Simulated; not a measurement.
# MoS2 (R-3m): one cell under locks on the spin, part 3 of 3

What does it cost to force the spins of MoS2 (R-3m) into other sizes and orders? Cell and atoms stay fixed.

DFT LDA+U (U_eff = 2 eV on Mo d), plane waves, PAW.

**5. Total moment locked, 2.20 μB per cell**

The COD entry's cell or inner coordinates are ideal or old and differ from later refinements, so a difference from it is no clean test against experiment.

Input file input.yaml:

```yaml
crystal:
  lattice:
    - [1.58550029, 0.91538902, 6.11499825]
    - [-1.58550029, 0.91538902, 6.11499825]
    - [0.0, -1.83077804, 6.11499825]
  atoms:
    - { symbol: Mo, position: [0.0, 0.0, 0.0], spin: 2.2 }
    - { symbol: S, position: [0.75, 0.75, 0.75] }
    - { symbol: S, position: [0.25, 0.25, 0.25] }
basis:
  ecutwfc: 420
  ecutrho_ratio: 4
kpoints:
  mp_grid: { grid: [7, 7, 7] }
hamiltonian:
  xc: lda
  hubbard:
    sites:
      - { site: 0, l: d, u_eff: 2.0, starting_ns: [{ spin: up, occupation_matrix: s0up }, { spin: down, occupation_matrix: s0down }] }
    occupation_matrices:
      s0up:
        matrix:
          - [0.02, 0.0, 0.0, 0.0, 0.0]
          - [0.0, 0.64811, 0.0, 0.0, 0.44965]
          - [0.0, 0.0, 0.64811, 0.44965, 0.0]
          - [0.0, 0.0, 0.44965, 0.34189, 0.0]
          - [0.0, 0.44965, 0.0, 0.0, 0.34189]
      s0down:
        matrix:
          - [0.02, 0.0, 0.0, 0.0, 0.0]
          - [0.0, 0.02, 0.0, 0.0, 0.0]
          - [0.0, 0.0, 0.02, 0.0, 0.0]
          - [0.0, 0.0, 0.0, 0.02, 0.0]
          - [0.0, 0.0, 0.0, 0.0, 0.02]
    ns_hold: { iters: 8 }
scf:
  occupations: { method: gaussian, width: 0.05 }
  lower_state_search: "off"
  max_iter: 150
output:
  forces: true
  stress: true
  eigenvalues: true
  populations: true
  hubbard: { sites: [{ site: 0, l: d }] }
magnetization:
  spin_polarized: true
  initial_magnetization: 2.2
  spin_locking: { lock_magnetization: hard }
```

The typed matrices are held for 8 cycles. The lock stays on to the end, so the result is a constrained state unless its moments die out.

Launch:

```console
> dft run input.yaml --threads 2 --pin off --max-ram 3072MiB --backend cpu --events-out ev --progress --plain --runs-dir out
```

Standard output:

```text
Warning: output.stress: scf.convergence.dr2_threshold = 1e-7 eV (the SCF's general default) is looser than the 3e-10 eV advised for a printed stress (1e-10 eV for each atom of the cell: 3). What an SCF threshold leaves in a stress goes as its square root, and in the free energy as the threshold itself, and one threshold admits the most on a small cell: of the crystals measured, under no hybrid functional and no lock of the moments, on runs that ended without the residual-converged pass, on stresses that held no estimate of that error, the worst erred by over 100 MPa in a component at 1e-7 eV an atom and by under 5 at 1e-10. Set scf.convergence.dr2_threshold to 3e-10 eV or tighter. The threshold is an SCF's pass mark: one that does not reach it within its budget of iterations ends unconverged, or closes short of it on a stop that the run arms, and scf.convergence.dr2_threshold's page says what that costs each kind of run
Warning: RAYON_NUM_THREADS=2 ignored (pool sized by the plan → 2); use --threads N
basis.fft_grid_basis auto: the FFT boxes are laid along the combinations [[1, 0, -1], [0, 1, -1], [0, 0, 1]] of the cell's own vectors, 3.171, 3.171 and 6.383 Å long. The dense box has 24×24×45 points. Along the cell's own vectors, as sized, it would have 45×45×45, 3.52 times as many. Of the 12 symmetry operations that the crystal satisfies within crystal.symmetry.tolerance (time reversal apart; of a slab, those that keep its plane) the dense box along the cell's own vectors carries 12, and the one as laid loses 8 of those. basis.fft_grid_basis: typed keeps the cell's own vectors: state it where this run's energies or levels are differenced outside the engine with another run's, or held beside a run that keeps those vectors.
Mo: projections on atomic orbitals take those of the free atom [Ar 3d10] 4s2 4p6 4d5 5s1, of charge +0.00 (hamiltonian.pseudopotentials.projection_atoms); the dataset's partial waves leave at most 6.0e-6 of an orbital's norm unspanned inside its sphere
S: projections on atomic orbitals take those of the free atom [Ne] 3s2 3p4, of charge +0.00 (hamiltonian.pseudopotentials.projection_atoms); the dataset's partial waves leave at most 1.6e-7 of an orbital's norm unspanned inside its sphere
Engine: dft, aarch64-unknown-linux-gnu
Pseudopotentials: kind: paw
Pseudopotential: Mo, paw, valence charge 14, recommended cutoff 420 eV (normal), Mo.paw
Pseudopotential: S, paw, valence charge 6, recommended cutoff 420 eV (normal), S.paw
Functional definition: SPW92
  exchange = slater_x
  correlation = pw_c
Crystal: 3 atoms, lattice volume = 53.250 Å³
Basis set: ecut = 420 eV, 1023 PW (Γ), FFT grids on a1−a3, a2−a3, a3
Bands: 19, of which v1, the nominal top of the filled ones, is band 13 counted from 1 (12 counted from 0)
Symmetry: 12 space group operations
Space group: R-3m (ITA 166), of the structure as read, at distance tolerance 3.8e-5 Å
Magnetic group: BNS 166.97 (UNI 1327), of the structure as read, at distance tolerance 3.8e-5 Å
k-points: 44 of 343
Non-local potential: Mo, projectors of the file, l = 0: 3, l = 1: 2, l = 2: 2, l = 3: 1
Non-local potential: S, projectors of the file, l = 0: 2, l = 1: 2, l = 2: 2
PAW form: soft (Blöchl's): semilocal exchange-correlation on the pseudo side does not see the compensation charge
PAW frozen core: Mo, regenerated for the run's functional, and the local potential with it (the file was generated under x = pbe(κ = 0.804, μ = 0.2195149727645171), c = pbe(β = 0.06672455060314922))
PAW frozen core: S, regenerated for the run's functional, and the local potential with it (the file was generated under x = pbe(κ = 0.804, μ = 0.2195149727645171), c = pbe(β = 0.06672455060314922))
PAW one-centre angular grid: Mo, 590 points (default); XC on 64 Gauss nodes
PAW one-centre angular grid: S, 110 points (default); XC on 64 Gauss nodes
Initial density: superposition of atomic densities (chi_scale 0.1, normalization cell)
Starting moments: Σ|m| = 2.2 μB on 1 of 3 sites
Initial wavefunctions: pseudopotential atomic-orbital guess
Functional: x = slater, c = lda
SCF iter   1: F=—  HF=-6580.800681 eV  |F-HF|=—  |Δ(HF+E_count)|=         —  Δρ=7.50e-2 (↑7.50e-2 ↓3.89e-2)  dr2=7.60e0  dr2_m=6.74e-1  M=2.200 μB ∫|m|=2.202 μB  β_m=0.30  ethr=3.10e-3  ⟨swp⟩=6.0  Hψ=9221  notcnv=0
preconditioner: auto → Kerker (q_TF=auto, 2.421 Å⁻¹)  [metal: Δε(μ)=0.036 eV  Ē_g=10.871 eV  σ=0.050 eV  W_gap=0.38  n_scr=16 (ndim 8)  ℏωp=21.6 eV  f_vac=0.002  D(μ)=1.64/eV (n_scr^D=10)]
spin=Collinear: Kerker preconditioning applied to the charge; magnetization (m = ρ↑ − ρ↓) channel mixes plain (no charge-response kernel on spin).
SCF iter   2: F=—  HF=-6579.564054 eV  |F-HF|=—  |Δ(HF+E_count)|=    1.24e0  Δρ=4.46e-2 (↑4.46e-2 ↓2.70e-2)  dr2=2.05e0  dr2_m=3.07e-1  M=2.200 μB ∫|m|=2.204 μB  β_m=0.49  ethr=3.10e-3  ⟨swp⟩=3.2  Hψ=3684  notcnv=0  defer=126
SCF iter   3: F=—  HF=-6579.161171 eV  |F-HF|=—  |Δ(HF+E_count)|=   4.03e-1  Δρ=1.21e-2 (↑7.46e-3 ↓1.21e-2)  dr2=1.61e-1  dr2_m=2.66e-2  M=2.200 μB ∫|m|=2.204 μB  β_m=0.75  ethr=3.10e-3  ⟨swp⟩=2.6  Hψ=2978  notcnv=0  defer=126
SCF iter   4: F=—  HF=-6579.154648 eV  |F-HF|=—  |Δ(HF+E_count)|=   6.52e-3  Δρ=4.88e-3 (↑4.88e-3 ↓3.55e-3)  dr2=4.08e-2  dr2_m=1.54e-3  M=2.200 μB ∫|m|=2.204 μB  β_m=0.71  ethr=6.18e-4  ⟨swp⟩=2.7  Hψ=3256  notcnv=0  defer=130
SCF iter   5: F=—  HF=-6579.145199 eV  |F-HF|=—  |Δ(HF+E_count)|=   9.45e-3  Δρ=1.13e-3 (↑1.04e-3 ↓1.13e-3)  dr2=4.42e-3  dr2_m=1.64e-4  M=2.200 μB ∫|m|=2.204 μB  β_m=0.85  ethr=1.57e-4  ⟨swp⟩=2.7  Hψ=2627  notcnv=0  defer=130
SCF iter   6: F=—  HF=-6579.144209 eV  |F-HF|=—  |Δ(HF+E_count)|=   9.91e-4  Δρ=3.59e-4 (↑3.59e-4 ↓3.04e-4)  dr2=5.88e-4  dr2_m=9.59e-6  M=2.200 μB ∫|m|=2.204 μB  β_m=0.93  ethr=1.70e-5  ⟨swp⟩=2.0  Hψ=2165  notcnv=0  defer=130
SCF iter   7: F=—  HF=-6579.144157 eV  |F-HF|=—  |Δ(HF+E_count)|=   5.13e-5  Δρ=1.04e-4 (↑1.04e-4 ↓8.24e-5)  dr2=1.35e-5  dr2_m=1.05e-6  M=2.200 μB ∫|m|=2.204 μB  β_m=0.96  ethr=2.26e-6  ⟨swp⟩=2.0  Hψ=1783  notcnv=0  defer=130
SCF iter   8: F=—  HF=-6579.144160 eV  |F-HF|=—  |Δ(HF+E_count)|=   2.37e-6  Δρ=1.83e-5 (↑1.59e-5 ↓1.83e-5)  dr2=3.71e-7  dr2_m=5.12e-8  M=2.200 μB ∫|m|=2.204 μB  β_m=0.98  ethr=5.18e-8  ⟨swp⟩=2.3  Hψ=2324  notcnv=0  defer=130
SCF iter   9: F=—  HF=-6579.144160 eV  |F-HF|=—  |Δ(HF+E_count)|=   1.07e-7  Δρ=2.86e-6 (↑2.86e-6 ↓2.55e-6)  dr2=1.49e-8  dr2_m=1.13e-9  M=2.200 μB ∫|m|=2.204 μB  β_m=0.98  ethr=3.85e-10  ⟨swp⟩=9.8  Hψ=8039  notcnv=0
Mixer restart at iter 9: flushing history
SCF iter  10: F=—  HF=-6579.144430 eV  |F-HF|=—  |Δ(HF+E_count)|=         —  Δρ=1.81e-5 (↑1.81e-5 ↓1.67e-5)  dr2=3.91e-7  dr2_m=3.57e-8  M=2.200 μB ∫|m|=2.204 μB  β_m=0.98  ethr=5.75e-11  ⟨swp⟩=3.1  Hψ=3263  notcnv=0
SCF iter  11: F=—  HF=-6580.637786 eV  |F-HF|=—  |Δ(HF+E_count)|=    1.49e0  Δρ=1.11e-2 (↑1.11e-2 ↓1.04e-2)  dr2=4.78e-1  dr2_m=7.87e-3  M=2.200 μB ∫|m|=2.202 μB  β_m=0.15  ethr=5.75e-11  ⟨swp⟩=7.4  Hψ=7426  notcnv=0
SCF iter  12: F=—  HF=-6580.614760 eV  |F-HF|=—  |Δ(HF+E_count)|=   2.30e-2  Δρ=8.76e-3 (↑8.76e-3 ↓7.38e-3)  dr2=2.53e-1  dr2_m=6.06e-3  M=2.200 μB ∫|m|=2.202 μB  β_m=0.36  ethr=5.75e-11  ⟨swp⟩=6.0  Hψ=7601  notcnv=0  defer=33
SCF iter  13: F=—  HF=-6580.591142 eV  |F-HF|=—  |Δ(HF+E_count)|=   2.36e-2  Δρ=4.41e-3 (↑4.41e-3 ↓2.51e-3)  dr2=3.73e-2  dr2_m=1.92e-3  M=2.200 μB ∫|m|=2.203 μB  β_m=0.61  ethr=5.75e-11  ⟨swp⟩=6.8  Hψ=7339  notcnv=0  defer=33
SCF iter  14: F=—  HF=-6580.603738 eV  |F-HF|=—  |Δ(HF+E_count)|=   1.26e-2  Δρ=1.17e-3 (↑1.17e-3 ↓4.00e-4)  dr2=7.24e-4  dr2_m=1.50e-4  M=2.200 μB ∫|m|=2.203 μB  β_m=0.91  ethr=5.75e-11  ⟨swp⟩=6.3  Hψ=7049  notcnv=0  defer=36
SCF iter  15: F=—  HF=-6580.605335 eV  |F-HF|=—  |Δ(HF+E_count)|=   1.60e-3  Δρ=2.01e-4 (↑1.75e-4 ↓2.01e-4)  dr2=5.62e-5  dr2_m=7.51e-6  M=2.200 μB ∫|m|=2.203 μB  β_m=0.95  ethr=5.75e-11  ⟨swp⟩=5.2  Hψ=5798  notcnv=0  defer=46
SCF iter  16: F=—  HF=-6580.605342 eV  |F-HF|=—  |Δ(HF+E_count)|=   6.39e-6  Δρ=5.79e-5 (↑5.79e-5 ↓3.74e-5)  dr2=1.27e-5  dr2_m=2.42e-7  M=2.200 μB ∫|m|=2.203 μB  β_m=0.98  ethr=5.75e-11  ⟨swp⟩=4.1  Hψ=4709  notcnv=0  defer=46
SCF iter  17: F=—  HF=-6580.605341 eV  |F-HF|=—  |Δ(HF+E_count)|=   8.18e-7  Δρ=1.61e-5 (↑1.61e-5 ↓1.28e-5)  dr2=1.55e-6  dr2_m=1.43e-8  M=2.200 μB ∫|m|=2.203 μB  β_m=0.99  ethr=5.75e-11  ⟨swp⟩=3.7  Hψ=4082  notcnv=0  defer=46
SCF iter  18: F=—  HF=-6580.605341 eV  |F-HF|=—  |Δ(HF+E_count)|=   8.71e-8  Δρ=4.31e-6 (↑3.42e-6 ↓4.31e-6)  dr2=1.06e-7  dr2_m=1.03e-9  M=2.200 μB ∫|m|=2.203 μB  β_m=0.99  ethr=5.75e-11  ⟨swp⟩=3.2  Hψ=3182  notcnv=0  defer=48
SCF iter  19: F=-6580.605341 eV  HF=-6580.605341 eV  |F-HF|=1.83e-9  |Δ(HF+E_count)|=   6.70e-9  Δρ=1.02e-6 (↑1.02e-6 ↓8.75e-7)  dr2=2.93e-9  dr2_m=2.14e-10  M=2.200 μB ∫|m|=2.203 μB  ethr=5.75e-11  ⟨swp⟩=8.2  Hψ=6040  notcnv=0
WARN: hamiltonian.hubbard: on 1 of 2 specified blocks the occupation matrix of this SCF's result fails the test of the specified filling. At site 0 ↑ (sites count from 0 in the list of atoms of the cell that this SCF solves) the least filled combination of the orbitals specified full has occupation 0.803, and the fullest combination of the orbitals specified empty has occupation 0.623; the filling counts as kept where the first is at least 0.75 and exceeds the second by more than 0.25. The state of this SCF's result may not hold the specified filling, though these bounds can also misjudge a state that does. This warning does not say which state is lower in energy, or whether the specified filling is a self-consistent state at all; see hamiltonian.hubbard.sites[].starting_ns, Limitations, and scf.initial_density.shell_occupations in the input reference
SCF 1 converged in 19 iterations: F = -6580.605341 eV  dr2 = 2.93e-9
SCF converged after 19 iterations
Stability checked in part: among states of this total moment the steps that led to this state did not find it unstable. No probe was made; neither looks for a lower state of another moment (fixed_total_moment; see scf.lower_state_search)
Magnetization: 2.2000 μB (14.1000 up, 11.9000 down)
Absolute magnetization: 2.2027 μB (∫|ρ↑−ρ↓|, with the PAW one-centre terms)
Spin contamination: 0.0191 ħ² per cell (⟨S²⟩ above its minimum at these occupations)
Per-site moments (μB) at R_I (Å): [(1.1788381486103678, 0.9838642517170558), (0.18448316958550828, 0.9838642517170562), (0.18448316958550826, 0.9838642517170558)]
Free energy (F): -6580.605341 eV
Harris-Foulkes:  -6580.605341 eV  (|F-HF|=1.83e-9)
Internal energy: -6580.602983 eV  (E = F + TS)
E sigma→0 (E₀):  -6580.604162 eV
Entropy (-TS):   -0.002358 eV (-0.786 meV/atom)
Fermi energy:    10.420823 (↑ 11.171489, ↓ 9.670157) eV
--- Per-component energies (eV) ---
  E_band       = -157.873239
  E_kinetic    = 662.284197
  E_local      = -1991.333336  (includes V_loc(G=0)·N_el)
  E_nonlocal   = 208.203196
  E_hartree    = 764.809060
  E_xc         = -376.810007
  E_vxc        = -406.574208  (∫ρ·V_xc dr)
  E_hubbard    = 2.070034  (on-site DFT+U / exact-exchange correction)
  E_vhub       = -0.966655  (the Hubbard potential's part of the band-sum identity)
  E_paw        = -4227.665305  (= ΣΔE_a)
  E_vpaw       = -159.102450  (= ΣTr[D̂ρ^β])
  E_aug_tail   = 0.000026  (compensation charges beyond the density's cutoff)
  E_ewald      = -1622.940059
  E_core_change = 0.779211  (= ΣΔE_core)
  E_smearing   = -0.002358  (= −TS)
  E_closure    = 0.000000  (closes the sum)
  Σ components = -6580.605341   (vs F -6580.605341, Δ=0.00e0)
--- Specified on-site occupations, and those of the state reported ---
  electrons in the specified blocks: 2.1000 specified, 5.1067 found
  site 0 (l=d) ↑: largest change of an orbital's occupation 0.6033; electrons 2.0000 specified, 3.3685 found; spectral distance 0.9331
  site 0 (l=d) ↓: largest change of an orbital's occupation 0.4331; electrons 0.1000 specified, 1.7382 found; spectral distance 0.7579
--- Forces (eV/Å), atoms counted from 1 ---
  atom   1  Mo    -0.00000000     0.00000000    -0.00000000
  atom   2  S      0.00000000    -0.00000000     0.80530469
  atom   3  S      0.00000000     0.00000000    -0.80530469
  max |Σ_I F_I| component: 2.22e-16 eV/Å
--- Stress (GPa, compression-positive) ---
       11.190240       0.000000       0.000000
        0.000000      11.190240      -0.000000
        0.000000      -0.000000       5.265880
  P = ⅓ Tr σ = 9.2155 GPa (92.155 kbar)
--- Band table (eV; the first three rows and the last of 88) ---
  k-point 0 ↑: bands = ["-50.9451", "-25.2924", "-24.9639", "-24.9639", "-4.2916", "-2.6159", "3.5918", "6.3831", "6.3831", "8.9334", "8.9334", "9.1311", "9.1331", "10.6433", "10.6433", "14.1854", "14.1854", "16.7952", "17.3154"]
  k-point 1 ↑: bands = ["-50.9372", "-25.2776", "-25.0417", "-24.9817", "-3.9580", "-2.5652", "4.0134", "5.7891", "6.6237", "7.8020", "8.3913", "8.9503", "9.5180", "10.6116", "11.1053", "13.4942", "14.0024", "17.9780", "18.2333"]
  k-point 2 ↑: bands = ["-50.9206", "-25.2446", "-25.2117", "-25.0212", "-3.1466", "-2.3761", "4.5387", "5.4122", "5.9612", "6.7028", "8.3629", "8.4551", "8.6625", "11.2227", "11.2558", "13.9349", "13.9875", "17.5556", "18.3839"]
  k-point 43 ↓: bands = ["-50.0047", "-24.4341", "-23.9751", "-23.9138", "-3.3968", "-2.6487", "5.6700", "6.0611", "7.3860", "8.3155", "8.7794", "9.7320", "10.9193", "12.0805", "12.3163", "13.9760", "14.7466", "18.2732", "19.6819"]
Occupation matrices written to <dir>
--- Löwdin populations: 3 sites ---
  site symbol       q [e]    m [muB]
     0     Mo     13.6075     1.6427
     1      S      6.0994     0.2632
     2      S      6.0994     0.2632
  spilling = 0.007453 (of n_electrons = 26.000000)
--- Occupation matrices: 1 shell (run DFT+U table (all-electron-ortho-atomic); ε = 2.41e-3) ---
  Mo0 d_4D: site group D3d (-3m)
  Mo0 d_4D up     Tr n = 3.3685  λ = 0.511 0.511 0.623 0.861 0.861  [2× xz 0.37 Eg(1.00) | z2 1.00 A1g(1.00) | 2× x2-y2 0.37 Eg(1.00)]
  Mo0 d_4D dn     Tr n = 1.7382  λ = 0.268 0.268 0.296 0.453 0.453  [2× x2-y2 0.37 Eg(1.00) | z2 1.00 A1g(1.00) | 2× xz 0.37 Eg(1.00)]
  specified occupation → Mo0 d_4D up: matrix, ‖Δ‖_F = 1.0442, Tr Δ = -1.3685, displaced = 1.0632, d_λ = 0.9331; orbital distance = 0.8131
  specified occupation → Mo0 d_4D dn: matrix, ‖Δ‖_F = 0.7579, Tr Δ = -1.6382, displaced = 0.8191, d_λ = 0.7579; orbital distance = 0.0000
  Tr n, λ and their labels are of the run-group-symmetrised matrices; stabiliser: 12 of 24 elements of G0×{1,Θ} (closed), max defect 3.8e-15 at τ = 5.1e-4
```

Wall time 7.9 s (2 threads of Arm Neoverse V1, shared host); peak memory 0.4 GiB.

End state: no gap, pressure 9.2 GPa, moments in spheres Mo 1.18; S 0.18 μB, largest force component 0.81 eV/Å, 12 symmetry operations imposed. The program reports that the typed filling wasn't kept.

The shells' filling, with natural orbitals sorted by occupation:

```
         shell  channel  electrons  over 0.8  0.2 to 0.8  under 0.2
Mo 4d (atom 1)       up       3.37         2           3          0
Mo 4d (atom 1)     down       1.74         0           5          0
```

**6. Ferromagnetic start, free, default search**

Input file input.yaml:

```yaml
crystal:
  lattice:
    - [1.58550029, 0.91538902, 6.11499825]
    - [-1.58550029, 0.91538902, 6.11499825]
    - [0.0, -1.83077804, 6.11499825]
  atoms:
    - { symbol: Mo, position: [0.0, 0.0, 0.0], spin: 2.0 }
    - { symbol: S, position: [0.75, 0.75, 0.75] }
    - { symbol: S, position: [0.25, 0.25, 0.25] }
basis:
  ecutwfc: 420
  ecutrho_ratio: 4
kpoints:
  mp_grid: { grid: [7, 7, 7] }
hamiltonian:
  xc: lda
  hubbard: { sites: [{ site: 0, l: d, u_eff: 2.0 }] }
scf:
  occupations: { method: gaussian, width: 0.05 }
output:
  forces: true
  stress: true
  eigenvalues: true
  populations: true
  hubbard: { sites: [{ site: 0, l: d }] }
magnetization:
  spin_polarized: true
```

Launch:

```console
> dft run input.yaml --threads 2 --pin off --max-ram 3072MiB --backend cpu --events-out ev --progress --plain --runs-dir out
```

Standard output, shortened:

```text
Warning: RAYON_NUM_THREADS=2 ignored (pool sized by the plan → 2); use --threads N
[...]
Mo: projections on atomic orbitals take those of the free atom [Ar 3d10] 4s2 4p6 4d5 5s1, of charge +0.00 (hamiltonian.pseudopotentials.projection_atoms); the dataset's partial waves leave at most 6.0e-6 of an orbital's norm unspanned inside its sphere
S: projections on atomic orbitals take those of the free atom [Ne] 3s2 3p4, of charge +0.00 (hamiltonian.pseudopotentials.projection_atoms); the dataset's partial waves leave at most 1.6e-7 of an orbital's norm unspanned inside its sphere
[...]
Pseudopotentials: kind: paw
[...]
WARN: the starting moments were not kept: the SCF closed with an absolute magnetisation of 1.3e-5 μB, where they sum to 2 μB in size (1 site). That is at most 0.1 of that sum. Measured as dr2_m measures the in/out step, that magnetisation stands 4.5e-11 eV from none, at or under the [...]
  site symbol       q [e]    m [muB]
     0     Mo     13.6952     0.0000
     1      S      6.0511     0.0000
     2      S      6.0511     0.0000
  spilling = 0.007798 (of n_electrons = 26.000000)
--- Occupation matrices: 1 shell (run DFT+U table (all-electron-ortho-atomic); ε = 5.44e-4) ---
  Mo0 d_4D: site group D3d (-3m)
  Mo0 d_4D up     Tr n = 2.5993  λ = 0.467 0.467 0.539 0.563 0.563  [2× x2-y2 0.33 Eg(1.00) | z2 1.00 A1g(1.00) | 2× xz 0.33 Eg(1.00)]
  Mo0 d_4D dn     Tr n = 2.5993  λ = 0.467 0.467 0.539 0.563 0.563  [2× x2-y2 0.33 Eg(1.00) | z2 1.00 A1g(1.00) | 2× xz 0.33 Eg(1.00)]
  Tr n, λ and their labels are of the run-group-symmetrised matrices; stabiliser: 24 of 24 elements of G0×{1,Θ} (closed), max defect 9.0e-6 at τ = 1.2e-4
```

Run time: 12 s. Hardware: 2 threads of Arm Neoverse V1, shared host; peak memory 0.4 GiB.

End state: no gap, pressure 0.2 GPa, no moment over 0.05 μB in any sphere, largest force component 0.57 eV/Å, 12 symmetry operations imposed.

How the shells are filled (orbitals counted by the eigenvalues of the occupation matrices):

```
         shell  channel  electrons  over 0.8  0.2 to 0.8  under 0.2
Mo 4d (atom 1)       up       2.60         0           5          0
Mo 4d (atom 1)     down       2.60         0           5          0
```

**7. All runs side by side**

What follows sums up all 3 parts.

Energies count from the lowest free state and have the smearing extrapolated to zero.

| start | energy (meV/atom) | gap (eV) | pressure (GPa) | largest moment (μB) | SCF cycles | time |
| --- | --- | --- | --- | --- | --- | --- |
| ferromagnetic start, free, default search | 0.0 | metal | 0.2 | 0.00 | 39 | 12 s |
| ferromagnetic start, free, symmetry kept, no search | 0.0 | metal | 0.2 | 0.00 | 17 | 6 s |
| total moment held at first, then free, 1.00 μB per cell | 0.0 | metal | 0.2 | 0.00 | 20 | 6.4 s |
| ferromagnetic start, free, natural orbitals of the symmetric run filled by rank | 0.0 | metal | 0.2 | 0.00 | 22 | 8.2 s |
| total moment locked, 2.20 μB per cell [held] | 312.6 | metal | 9.2 | 1.18 | 19 | 7.9 s |

The 4 free runs end within about 1 meV/atom of each other. The run with the program's default settings reaches the lowest one found. The cheapest of the held states in this table, «total moment locked, 2.20 μB per cell», lies +313 meV/atom from the lowest free state; part of that can come from another filling of the orbitals. The lowest state found need not be the ground state, and the geometry wasn't relaxed for any of them.
